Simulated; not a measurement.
# Zr(NH2)Cl3 (Cl₃H₂NZr): Born-Oppenheimer dynamics

Aim: follow Zr(NH2)Cl3 (Cl₃H₂NZr) for 15 steps with a Nosé-Hoover thermostat (300 K) and see how far bonds stretch and how energy moves between motion and potential.

Program: an electronic-structure code, Gaussian basis. Level of theory: PBE/def2-SVP. These are calculated values, not measurements.

4 further runs of the same task are left out: 4 set aside as unsound or not needed.

### Step 1. Structure used throughout

An earlier PBE-D4/def2-SVP relaxation fixed the geometry. Zr takes the def2 core potential; no spin-orbit term is included.

7 atoms, charge 0, spin multiplicity 1.

Atoms are counted from 1 here; the program's logs count them from 0.

Bond lengths: Zr1–N2 2.003 Å, Zr1–Cl5 2.352 Å, Zr1–Cl6 2.354 Å, Zr1–Cl7 2.360 Å, N2–H3 1.028 Å, N2–H4 1.028 Å. Angles: N2–Zr1–Cl5 106.8°, N2–Zr1–Cl6 106.9°, N2–Zr1–Cl7 108.0°, Cl5–Zr1–Cl6 115.5°, Cl5–Zr1–Cl7 110.4°, Cl6–Zr1–Cl7 109.0°, Zr1–N2–H3 125.8°, Zr1–N2–H4 125.4°, H3–N2–H4 108.7°.

As a file:

```xyz
7

Zr    0.01588    0.01311   -0.73095
N     0.01827    0.03204    1.27212
H     0.77458   -0.31400    1.87600
H    -0.75870    0.35019    1.86528
Cl    2.26556   -0.06074   -1.41210
Cl   -1.19209    1.90816   -1.43060
Cl   -1.12350   -1.92877   -1.43975
```

### Step 2. The run

The input, in.yaml:

```yaml
crystal:
  periodic: [false, false, false]
  atoms:
    - {symbol: Zr, position_ang: [0.015879, 0.013111, -0.730954]}
    - {symbol: N, position_ang: [0.018275, 0.032038, 1.272124]}
    - {symbol: H, position_ang: [0.774582, -0.314003, 1.875998]}
    - {symbol: H, position_ang: [-0.758704, 0.350192, 1.865276]}
    - {symbol: Cl, position_ang: [2.265563, -0.060737, -1.412099]}
    - {symbol: Cl, position_ang: [-1.192094, 1.908165, -1.430595]}
    - {symbol: Cl, position_ang: [-1.123501, -1.928767, -1.439750]}
basis:
  gaussian: {orbitals: def2-SVP}
hamiltonian: {xc: {name: PBE}}
md: {timestep: 0.5 fs, n_steps: 15, ensemble: nvt_nose_hoover, temperature: 300, initial_velocities: maxwell_boltzmann, seed: 842}
scf: {omitted_lower_state_checks: [starts]}
```

Launch:

```console
$ dft run in.yaml --threads 2 --pin off --events-out ev --progress --plain --max-ram 4352MiB
```

Output:

```text
Functional definition: PBE
  name "PBE"
  cite "Perdew, Burke & Ernzerhof, Phys. Rev. Lett. 77, 3865 (1996) doi:10.1103/PhysRevLett.77.3865"
  parent pbe
  parameter kappa = 0.804
  parameter beta = 0.06672455060314922
  exchange = pbe_x(kappa = kappa, mu = beta*pi^2/3)
  correlation = pbe_c(beta = beta)
these checks for a lower state are left out or cut short: starts
1151 factors; their error is unknown
mean field evaluation 1: about -40339.9243 eV, gradient 6.7e1 eV
mean field evaluation 2: about -40264.2958 eV, gradient 1.6e2 eV
mean field evaluation 4: about -40347.0921 eV, gradient 2.8e1 eV
mean field evaluation 8: about -40349.2021 eV, gradient 1.7e-1 eV
mean field evaluation 16: about -40349.1496 eV, gradient 5.1e-4 eV
mean field -40349.14963034 eV, -1482.8038992791 hartree, gradient 5.4e-6 eV, S^2 0.000000; 0 other end points of the search recorded, 0 dependent functions left out
the calculation of the forces begins
reference -40349.14971619 eV, -1482.8039024338 hartree; 36, 36 occupied and 73, 73 virtual orbitals, 1151 factors
md step     0: t =     0.00 fs  T =   300.0 K  F+E_penalty+E_count = -40349.14963034 eV  E_kin = 0.193890 eV  conserved = -40348.95574034 eV  (28 SCF iters)
these checks for a lower state are left out or cut short: starts, cluster_reference, orbital_swaps, neighbouring_geometries, increment
1151 factors; their error is unknown
mean field -40349.14913277 eV, -1482.8038809936 hartree, gradient 2.4e-5 eV, S^2 0.000000; 0 other end points of the search recorded, 0 dependent functions left out
the calculation of the forces begins
reference -40349.14921861 eV, -1482.8038841481 hartree; 36, 36 occupied and 73, 73 virtual orbitals, 1151 factors
md step     1: t =     0.50 fs  T =   299.2 K  F+E_penalty+E_count = -40349.14913277 eV  E_kin = 0.193399 eV  conserved = -40348.95573344 eV  (30 SCF iters)
these checks for a lower state are left out or cut short: starts, cluster_reference, orbital_swaps, neighbouring_geometries, increment
1151 factors; their error is unknown
mean field evaluation 32: about -40349.1473 eV, gradient 7.6e-4 eV
mean field -40349.14725427 eV, -1482.8038119602 hartree, gradient 2.4e-5 eV, S^2 0.000000; 0 other end points of the search recorded, 0 dependent functions left out
the calculation of the forces begins
reference -40349.14734011 eV, -1482.8038151145 hartree; 36, 36 occupied and 73, 73 virtual orbitals, 1151 factors
md step     2: t =     1.00 fs  T =   296.4 K  F+E_penalty+E_count = -40349.14725427 eV  E_kin = 0.191534 eV  conserved = -40348.95572011 eV  (30 SCF iters)
these checks for a lower state are left out or cut short: starts, cluster_reference, orbital_swaps, neighbouring_geometries, increment
1151 factors; their error is unknown
mean field -40349.14419487 eV, -1482.8036995293 hartree, gradient 2.3e-5 eV, S^2 0.000000; 0 other end points of the search recorded, 0 dependent functions left out
the calculation of the forces begins
reference -40349.14428070 eV, -1482.8037026833 hartree; 36, 36 occupied and 73, 73 virtual orbitals, 1151 factors
md step     3: t =     1.50 fs  T =   291.6 K  F+E_penalty+E_count = -40349.14419487 eV  E_kin = 0.188491 eV  conserved = -40348.95570370 eV  (31 SCF iters)
these checks for a lower state are left out or cut short: starts, cluster_reference, orbital_swaps, neighbouring_geometries, increment
1151 factors; their error is unknown
mean field -40349.14020495 eV, -1482.8035529023 hartree, gradient 2.3e-5 eV, S^2 0.000000; 0 other end points of the search recorded, 0 dependent functions left out
the calculation of the forces begins
reference -40349.14029076 eV, -1482.8035560560 hartree; 36, 36 occupied and 73, 73 virtual orbitals, 1151 factors
md step     4: t =     2.00 fs  T =   285.5 K  F+E_penalty+E_count = -40349.14020495 eV  E_kin = 0.184518 eV  conserved = -40348.95568803 eV  (30 SCF iters)
these checks for a lower state are left out or cut short: starts, cluster_reference, orbital_swaps, neighbouring_geometries, increment
1151 factors; their error is unknown
mean field -40349.13552549 eV, -1482.8033809354 hartree, gradient 2.2e-5 eV, S^2 0.000000; 0 other end points of the search recorded, 0 dependent functions left out
the calculation of the forces begins
reference -40349.13561130 eV, -1482.8033840888 hartree; 36, 36 occupied and 73, 73 virtual orbitals, 1151 factors
md step     5: t =     2.50 fs  T =   278.3 K  F+E_penalty+E_count = -40349.13552549 eV  E_kin = 0.179851 eV  conserved = -40348.95567580 eV  (30 SCF iters)
these checks for a lower state are left out or cut short: starts, cluster_reference, orbital_swaps, neighbouring_geometries, increment
1151 factors; their error is unknown
mean field -40349.13034684 eV, -1482.8031906237 hartree, gradient 2.1e-5 eV, S^2 0.000000; 0 other end points of the search recorded, 0 dependent functions left out
the calculation of the forces begins
reference -40349.13043264 eV, -1482.8031937767 hartree; 36, 36 occupied and 73, 73 virtual orbitals, 1151 factors
md step     6: t =     3.00 fs  T =   270.3 K  F+E_penalty+E_count = -40349.13034684 eV  E_kin = 0.174682 eV  conserved = -40348.95566742 eV  (31 SCF iters)
these checks for a lower state are left out or cut short: starts, cluster_reference, orbital_swaps, neighbouring_geometries, increment
1151 factors; their error is unknown
mean field evaluation 64: about -40349.1766 eV, gradient 4.6e-4 eV
mean field -40349.12480137 eV, -1482.8029868311 hartree, gradient 2.1e-5 eV, S^2 0.000000; 0 other end points of the search recorded, 0 dependent functions left out
the calculation of the forces begins
reference -40349.12488716 eV, -1482.8029899839 hartree; 36, 36 occupied and 73, 73 virtual orbitals, 1151 factors
md step     7: t =     3.50 fs  T =   261.7 K  F+E_penalty+E_count = -40349.12480137 eV  E_kin = 0.169145 eV  conserved = -40348.95566125 eV  (31 SCF iters)
these checks for a lower state are left out or cut short: starts, cluster_reference, orbital_swaps, neighbouring_geometries, increment
1151 factors; their error is unknown
mean field -40349.11898815 eV, -1482.8027731995 hartree, gradient 2.0e-5 eV, S^2 0.000000; 0 other end points of the search recorded, 0 dependent functions left out
the calculation of the forces begins
reference -40349.11907393 eV, -1482.8027763519 hartree; 36, 36 occupied and 73, 73 virtual orbitals, 1151 factors
md step     8: t =     4.00 fs  T =   252.7 K  F+E_penalty+E_count = -40349.11898815 eV  E_kin = 0.163342 eV  conserved = -40348.95565471 eV  (31 SCF iters)
these checks for a lower state are left out or cut short: starts, cluster_reference, orbital_swaps, neighbouring_geometries, increment
1151 factors; their error is unknown
mean field -40349.11301233 eV, -1482.8025535919 hartree, gradient 2.0e-5 eV, S^2 0.000000; 0 other end points of the search recorded, 0 dependent functions left out
the calculation of the forces begins
reference -40349.11309810 eV, -1482.8025567439 hartree; 36, 36 occupied and 73, 73 virtual orbitals, 1151 factors
md step     9: t =     4.50 fs  T =   243.5 K  F+E_penalty+E_count = -40349.11301233 eV  E_kin = 0.157379 eV  conserved = -40348.95564577 eV  (31 SCF iters)
these checks for a lower state are left out or cut short: starts, cluster_reference, orbital_swaps, neighbouring_geometries, increment
1151 factors; their error is unknown
mean field -40349.10701587 eV, -1482.8023332264 hartree, gradient 1.9e-5 eV, S^2 0.000000; 0 other end points of the search recorded, 0 dependent functions left out
the calculation of the forces begins
reference -40349.10710163 eV, -1482.8023363780 hartree; 36, 36 occupied and 73, 73 virtual orbitals, 1151 factors
md step    10: t =     5.00 fs  T =   234.3 K  F+E_penalty+E_count = -40349.10701587 eV  E_kin = 0.151400 eV  conserved = -40348.95563443 eV  (31 SCF iters)
these checks for a lower state are left out or cut short: starts, cluster_reference, orbital_swaps, neighbouring_geometries, increment
1151 factors; their error is unknown
mean field evaluation 96: about -40349.1012 eV, gradient 1.9e-5 eV
mean field -40349.10118120 eV, -1482.8021188061 hartree, gradient 1.9e-5 eV, S^2 0.000000; 0 other end points of the search recorded, 0 dependent functions left out
the calculation of the forces begins
reference -40349.10126695 eV, -1482.8021219573 hartree; 36, 36 occupied and 73, 73 virtual orbitals, 1151 factors
md step    11: t =     5.50 fs  T =   225.3 K  F+E_penalty+E_count = -40349.10118120 eV  E_kin = 0.145585 eV  conserved = -40348.95562161 eV  (32 SCF iters)
these checks for a lower state are left out or cut short: starts, cluster_reference, orbital_swaps, neighbouring_geometries, increment
1151 factors; their error is unknown
mean field -40349.09570880 eV, -1482.8019176990 hartree, gradient 1.9e-5 eV, S^2 0.000000; 0 other end points of the search recorded, 0 dependent functions left out
the calculation of the forces begins
reference -40349.09579454 eV, -1482.8019208498 hartree; 36, 36 occupied and 73, 73 virtual orbitals, 1151 factors
md step    12: t =     6.00 fs  T =   216.8 K  F+E_penalty+E_count = -40349.09570880 eV  E_kin = 0.140132 eV  conserved = -40348.95561083 eV  (31 SCF iters)
these checks for a lower state are left out or cut short: starts, cluster_reference, orbital_swaps, neighbouring_geometries, increment
1151 factors; their error is unknown
mean field -40349.09077060 eV, -1482.8017362236 hartree, gradient 1.8e-5 eV, S^2 0.000000; 0 other end points of the search recorded, 0 dependent functions left out
the calculation of the forces begins
reference -40349.09085633 eV, -1482.8017393739 hartree; 36, 36 occupied and 73, 73 virtual orbitals, 1151 factors
md step    13: t =     6.50 fs  T =   209.2 K  F+E_penalty+E_count = -40349.09077060 eV  E_kin = 0.135211 eV  conserved = -40348.95560442 eV  (31 SCF iters)
these checks for a lower state are left out or cut short: starts, cluster_reference, orbital_swaps, neighbouring_geometries, increment
1151 factors; their error is unknown
mean field -40349.08646664 eV, -1482.8015780560 hartree, gradient 1.8e-5 eV, S^2 0.000000; 0 other end points of the search recorded, 0 dependent functions left out
the calculation of the forces begins
reference -40349.08655235 eV, -1482.8015812058 hartree; 36, 36 occupied and 73, 73 virtual orbitals, 1151 factors
md step    14: t =     7.00 fs  T =   202.6 K  F+E_penalty+E_count = -40349.08646664 eV  E_kin = 0.130919 eV  conserved = -40348.95560451 eV  (31 SCF iters)
these checks for a lower state are left out or cut short: starts, cluster_reference, orbital_swaps, neighbouring_geometries, increment
1151 factors; their error is unknown
mean field -40349.08279468 eV, -1482.8014431137 hartree, gradient 1.8e-5 eV, S^2 0.000000; 0 other end points of the search recorded, 0 dependent functions left out
the calculation of the forces begins
reference -40349.08288037 eV, -1482.8014462631 hartree; 36, 36 occupied and 73, 73 virtual orbitals, 1151 factors
these checks for a lower state are left out or cut short: starts
1151 factors; their error is unknown
mean field -40349.08279468 eV, -1482.8014431137 hartree, gradient 1.8e-5 eV, S^2 0.000000; 0 other end points of the search recorded, 0 dependent functions left out
the calculation of the forces begins
reference -40349.08288037 eV, -1482.8014462631 hartree; 36, 36 occupied and 73, 73 virtual orbitals, 1151 factors
md step    15: t =     7.50 fs  T =   196.9 K  F+E_penalty+E_count = -40349.08279468 eV  E_kin = 0.127254 eV  conserved = -40348.95561118 eV  (12 SCF iters)
Total energy: -40349.08288037 eV, -1482.8014462631 hartree
Atom 0 at     0.026026     0.010327    -0.736209 Å, force    -0.230566    -0.128988     1.390908 eV/Å
Atom 1 at    -0.021533     0.067543     1.342186 Å, force    -0.066114     0.048145    -1.544337 eV/Å
Atom 2 at     0.743335    -0.278423     1.933553 Å, force    -0.147662     0.055993     0.181449 eV/Å
Atom 3 at    -0.809895     0.450368     1.888946 Å, force     0.323168    -0.169829     0.019221 eV/Å
Atom 4 at     2.270759    -0.056769    -1.427047 Å, force     0.042837    -0.003479    -0.004769 eV/Å
Atom 5 at    -1.191972     1.892964    -1.419786 Å, force    -0.023209     0.071760    -0.074261 eV/Å
Atom 6 at    -1.136856    -1.928258    -1.452080 Å, force     0.101545     0.126397     0.031789 eV/Å
Dipole moment:     0.059886     0.075780     0.545668 e Å
Checks for a lower state left out: starts
```

It took 34 s on 2 threads of Arm Neoverse V2, shared host.

### Step 3. The trajectory

Step by step, with energies from the first frame:

```tsv
time (fs)	T (K)	potential (meV)	conserved (meV)	Zr1–N2 (Å)
0.0	300	0.0	0.00	2.003
0.5	299	0.5	0.01	2.009
1.0	296	2.4	0.02	2.016
1.5	292	5.4	0.04	2.022
2.0	285	9.4	0.05	2.028
2.5	278	14.1	0.06	2.033
3.0	270	19.3	0.07	2.039
3.5	262	24.8	0.08	2.045
4.0	253	30.6	0.08	2.050
4.5	244	36.6	0.09	2.055
5.0	234	42.6	0.11	2.060
5.5	225	48.4	0.12	2.064
6.0	217	53.9	0.13	2.069
6.5	209	58.9	0.14	2.073
7.0	203	63.2	0.13	2.076
7.5	197	66.8	0.13	2.080
```

Positions (Å) and forces (eV/Å) at 7.5 fs:

```xyz
7

Zr    0.026    0.010   -0.736   -0.231   -0.129    1.391
N    -0.022    0.068    1.342   -0.066    0.048   -1.544
H     0.743   -0.278    1.934   -0.148    0.056    0.181
H    -0.810    0.450    1.889    0.323   -0.170    0.019
Cl    2.271   -0.057   -1.427    0.043   -0.003   -0.005
Cl   -1.192    1.893   -1.420   -0.023    0.072   -0.074
Cl   -1.137   -1.928   -1.452    0.102    0.126    0.032
```

### Step 4. Outcome

| quantity | value |
| --- | --- |
| length | 15 steps of 0.5 fs |
| temperature, first and last frame | 300, 197 K |
| temperature, second half | mean 223 K, from 197 to 253 K |
| swing of the potential | 67 meV |
| largest change of the conserved energy | 0.14 meV |
| range of Zr1–N2 | 2.003 to 2.080 Å |

**Reading.** The conserved energy moves by 0.14 meV, 0.2 % of the potential's swing, so the step is short enough for this stretch. Zr1–N2 swings most, by 0.08 Å; no bond breaks. A run of 8 fs gives no averages.
